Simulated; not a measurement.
# GaNHO (quartet): relaxing a cheap start

Where does this start of GaNHO (quartet) end when it is relaxed?

The runs use an electronic-structure code, Gaussian basis; UKS PBE0/def2-TZVP.

### Step 1. The system as given

4 atoms, charge 0, spin multiplicity 4.

Atoms are counted from 1 here; the program's logs count them from 0.

Bond lengths: Ga1–O2 2.229 Å, O2–N3 1.256 Å, N3–H4 1.022 Å. Angles: Ga1–O2–N3 119.9°, O2–N3–H4 117.4°.

Coordinates:

| atom | x (Å) | y (Å) | z (Å) |
| --- | --- | --- | --- |
| Ga1 | -0.7761 | -0.2184 | -0.0019 |
| O2 | 1.2048 | 0.8040 | 0.0067 |
| N3 | 2.2604 | 0.1232 | 0.0014 |
| H4 | 3.1473 | 0.6303 | 0.0056 |

The start was built by rule and, where that kept it together, relaxed with GFN2-xTB. Sticks and bond lists go by distance. No spin-orbit coupling is included. 

### Step 2. The run

in.yaml

```yaml
crystal:
  periodic: [false, false, false]
  atoms:
    - {symbol: Ga, position_ang: [-0.776054, -0.218366, -0.001892]}
    - {symbol: O, position_ang: [1.204821, 0.804048, 0.006686]}
    - {symbol: N, position_ang: [2.260353, 0.123191, 0.001377]}
    - {symbol: H, position_ang: [3.147301, 0.630306, 0.005616]}
basis:
  gaussian: {orbitals: def2-TZVP}
magnetization: {spin_polarized: true, initial_magnetization: 3}
hamiltonian: {xc: pbe0}
relax: {f_tol: 0.004, max_steps: 80}
```

On the command line:

```
> dft run in.yaml --threads 1 --pin off --events-out ev --progress --plain --max-ram 2176MiB
```

What it wrote:

```text
Functional definition: PBE0
  name "PBE0"
  cite "Adamo & Barone, J. Chem. Phys. 110, 6158 (1999) doi:10.1063/1.478522"
  cite "Perdew, Burke & Ernzerhof, Phys. Rev. Lett. 77, 3865 (1996) doi:10.1103/PhysRevLett.77.3865"
  parent pbe
  parameter a = 0.25
  parameter kappa = 0.804
  parameter beta = 0.06672455060314922
  exchange = (1 - a)*pbe_x(kappa = kappa, mu = beta*pi^2/3) + a*exact_x
  correlation = pbe_c(beta = beta)
763 factors; their error is unknown
mean field evaluation 1: about -55914.0122 eV, gradient 2.6e1 eV
mean field evaluation 2: about -55901.9387 eV, gradient 5.1e1 eV
mean field evaluation 4: about -55916.8417 eV, gradient 6.1e0 eV
mean field evaluation 8: about -55917.0004 eV, gradient 1.3e-1 eV
mean field evaluation 16: about -55917.2009 eV, gradient 2.9e-3 eV
mean field evaluation 32: about -55917.1691 eV, gradient 1.6e-1 eV
mean field -55917.20088506 eV, -2054.9192304858 hartree, gradient 5.7e-6 eV, S^2 3.762383; 3 other end points of the search recorded, 0 dependent functions left out
the calculation of the forces begins
reference -55917.20091054 eV, -2054.9192314224 hartree; 25, 22 occupied and 91, 94 virtual orbitals, 763 factors
relax step   1: F+E_penalty+E_count = -55917.20088506 eV  Δ(F+E_penalty+E_count) = +0.000e0 eV  max|allowed force component| = 2.129e0 eV/Å  Δτ_max = 0.0000 Å  (77 SCF iters, accepted)
these checks for a lower state are left out or cut short: starts, cluster_reference, orbital_swaps, neighbouring_geometries, increment
763 factors; their error is unknown
mean field -55917.27502763 eV, -2054.9219551753 hartree, gradient 5.0e-6 eV, S^2 3.762285; 0 other end points of the search recorded, 0 dependent functions left out
the calculation of the forces begins
reference -55917.27505318 eV, -2054.9219561139 hartree; 25, 22 occupied and 91, 94 virtual orbitals, 763 factors
relax step   2: F+E_penalty+E_count = -55917.27502763 eV  Δ(F+E_penalty+E_count) = -7.414e-2 eV  max|allowed force component| = 1.129e0 eV/Å  Δτ_max = 0.0596 Å  (53 SCF iters, accepted)
these checks for a lower state are left out or cut short: starts, cluster_reference, orbital_swaps, neighbouring_geometries, increment
763 factors; their error is unknown
mean field -55917.36946076 eV, -2054.9254255284 hartree, gradient 5.7e-6 eV, S^2 3.762358; 0 other end points of the search recorded, 0 dependent functions left out
the calculation of the forces begins
reference -55917.36948683 eV, -2054.9254264865 hartree; 25, 22 occupied and 91, 94 virtual orbitals, 763 factors
relax step   3: F+E_penalty+E_count = -55917.36946076 eV  Δ(F+E_penalty+E_count) = -9.443e-2 eV  max|allowed force component| = 1.858e-1 eV/Å  Δτ_max = 0.1953 Å  (55 SCF iters, accepted)
these checks for a lower state are left out or cut short: starts, cluster_reference, orbital_swaps, neighbouring_geometries, increment
763 factors; their error is unknown
mean field evaluation 64: about -55917.1919 eV, gradient 4.3e-2 eV
mean field -55917.39364722 eV, -2054.9263143647 hartree, gradient 7.8e-6 eV, S^2 3.762438; 0 other end points of the search recorded, 0 dependent functions left out
the calculation of the forces begins
reference -55917.39367352 eV, -2054.9263153310 hartree; 25, 22 occupied and 91, 94 virtual orbitals, 763 factors
relax step   4: F+E_penalty+E_count = -55917.39364722 eV  Δ(F+E_penalty+E_count) = -2.419e-2 eV  max|allowed force component| = 1.384e-1 eV/Å  Δτ_max = 0.1651 Å  (56 SCF iters, accepted)
these checks for a lower state are left out or cut short: starts, cluster_reference, orbital_swaps, neighbouring_geometries, increment
763 factors; their error is unknown
mean field -55917.39587290 eV, -2054.9263961570 hartree, gradient 1.3e-6 eV, S^2 3.762395; 0 other end points of the search recorded, 0 dependent functions left out
the calculation of the forces begins
reference -55917.39589943 eV, -2054.9263971316 hartree; 25, 22 occupied and 91, 94 virtual orbitals, 763 factors
relax step   5: F+E_penalty+E_count = -55917.39587290 eV  Δ(F+E_penalty+E_count) = -2.226e-3 eV  max|allowed force component| = 3.553e-1 eV/Å  Δτ_max = 0.1370 Å  (56 SCF iters, accepted)
these checks for a lower state are left out or cut short: starts, cluster_reference, orbital_swaps, neighbouring_geometries, increment
763 factors; their error is unknown
mean field evaluation 96: about -55917.3979 eV, gradient 4.4e-5 eV
mean field -55917.39786993 eV, -2054.9264695465 hartree, gradient 3.4e-8 eV, S^2 3.762487; 0 other end points of the search recorded, 0 dependent functions left out
the calculation of the forces begins
reference -55917.39789644 eV, -2054.9264705207 hartree; 25, 22 occupied and 91, 94 virtual orbitals, 763 factors
relax step   6: F+E_penalty+E_count = -55917.39786993 eV  Δ(F+E_penalty+E_count) = -1.997e-3 eV  max|allowed force component| = 1.462e-1 eV/Å  Δτ_max = 0.0131 Å  (100 SCF iters, accepted)
these checks for a lower state are left out or cut short: starts, cluster_reference, orbital_swaps, neighbouring_geometries, increment
763 factors; their error is unknown
mean field -55917.39807541 eV, -2054.9264770975 hartree, gradient 3.7e-8 eV, S^2 3.762451; 0 other end points of the search recorded, 0 dependent functions left out
the calculation of the forces begins
reference -55917.39810191 eV, -2054.9264780716 hartree; 25, 22 occupied and 91, 94 virtual orbitals, 763 factors
relax step   7: F+E_penalty+E_count = -55917.39807541 eV  Δ(F+E_penalty+E_count) = -2.055e-4 eV  max|allowed force component| = 2.244e-2 eV/Å  Δτ_max = 0.0038 Å  (100 SCF iters, accepted)
these checks for a lower state are left out or cut short: starts, cluster_reference, orbital_swaps, neighbouring_geometries, increment
763 factors; their error is unknown
mean field -55917.39808275 eV, -2054.9264773674 hartree, gradient 6.6e-6 eV, S^2 3.762454; 0 other end points of the search recorded, 0 dependent functions left out
the calculation of the forces begins
reference -55917.39810925 eV, -2054.9264783414 hartree; 25, 22 occupied and 91, 94 virtual orbitals, 763 factors
relax step   8: F+E_penalty+E_count = -55917.39808275 eV  Δ(F+E_penalty+E_count) = -7.344e-6 eV  max|allowed force component| = 2.722e-3 eV/Å  Δτ_max = 0.0009 Å  (47 SCF iters, accepted)
763 factors; their error is unknown
mean field evaluation 128: about -55917.1962 eV, gradient 1.8e-1 eV
mean field evaluation 160: about -55917.3921 eV, gradient 6.5e-1 eV
mean field -55917.39808275 eV, -2054.9264773674 hartree, gradient 6.6e-6 eV, S^2 3.762454; 5 other end points of the search recorded, 0 dependent functions left out
the calculation of the forces begins
reference -55917.39810925 eV, -2054.9264783414 hartree; 25, 22 occupied and 91, 94 virtual orbitals, 763 factors
Total energy: -55917.39810925 eV, -2054.9264783414 hartree
Atom 0 at    -1.302691    -0.333741    -0.002907 Å, force    -0.000295    -0.000240    -0.000002 eV/Å
Atom 1 at     1.383921     0.802951     0.006703 Å, force     0.001129     0.000391     0.000003 eV/Å
Atom 2 at     2.428445     0.185212     0.001895 Å, force    -0.002722    -0.001606    -0.000014 eV/Å
Atom 3 at     3.326746     0.684757     0.006096 Å, force     0.001888     0.001456     0.000012 eV/Å
Dipole moment:     0.546374     0.150140     0.001309 e Å
```

It took 3.6 min on 1 thread of Intel Xeon Platinum 8488C, shared host; peak memory 0.41 GiB.

Energy and force along the way:

```csv
step,energy from step 1 (eV),largest force component (eV/Å)
1,0.0000,2.1293
2,-0.0741,1.1292
3,-0.1686,0.1858
4,-0.1928,0.1384
5,-0.1950,0.3553
6,-0.1970,0.1462
7,-0.1972,0.0224
8,-0.1972,0.0027
```

Bond lengths before and after, largest changes first:

| bond | before (Å) | after (Å) | change (Å) |
| --- | --- | --- | --- |
| O2–N3 | 1.256 | 1.214 | -0.043 |
| N3–H4 | 1.022 | 1.028 | +0.006 |

Mulliken charges at the end point, from the report:

| atom | value (e) |
| --- | --- |
| Ga1 | -0.02 |
| O2 | -0.18 |
| N3 | -0.07 |
| H4 | 0.28 |

At the end: Bond lengths: O2–N3 1.214 Å, N3–H4 1.028 Å. Angles: O2–N3–H4 120.3°.

### Step 3. Results

| quantity | value |
| --- | --- |
| steps | 8 |
| energy gained | 0.197 eV |
| shift from the start (rms) | 0.312 Å |
| total energy | -55917.3981 eV |
| dipole moment | 2.72 D |
| ⟨S²⟩ | 3.762 |

What this shows: By distance, Ga1–O2 opened. O2–N3 went from 1.256 to 1.214 Å. No vibrations were run, so this is a stationary point, not a proven minimum, and this spin need not be the ground state's.
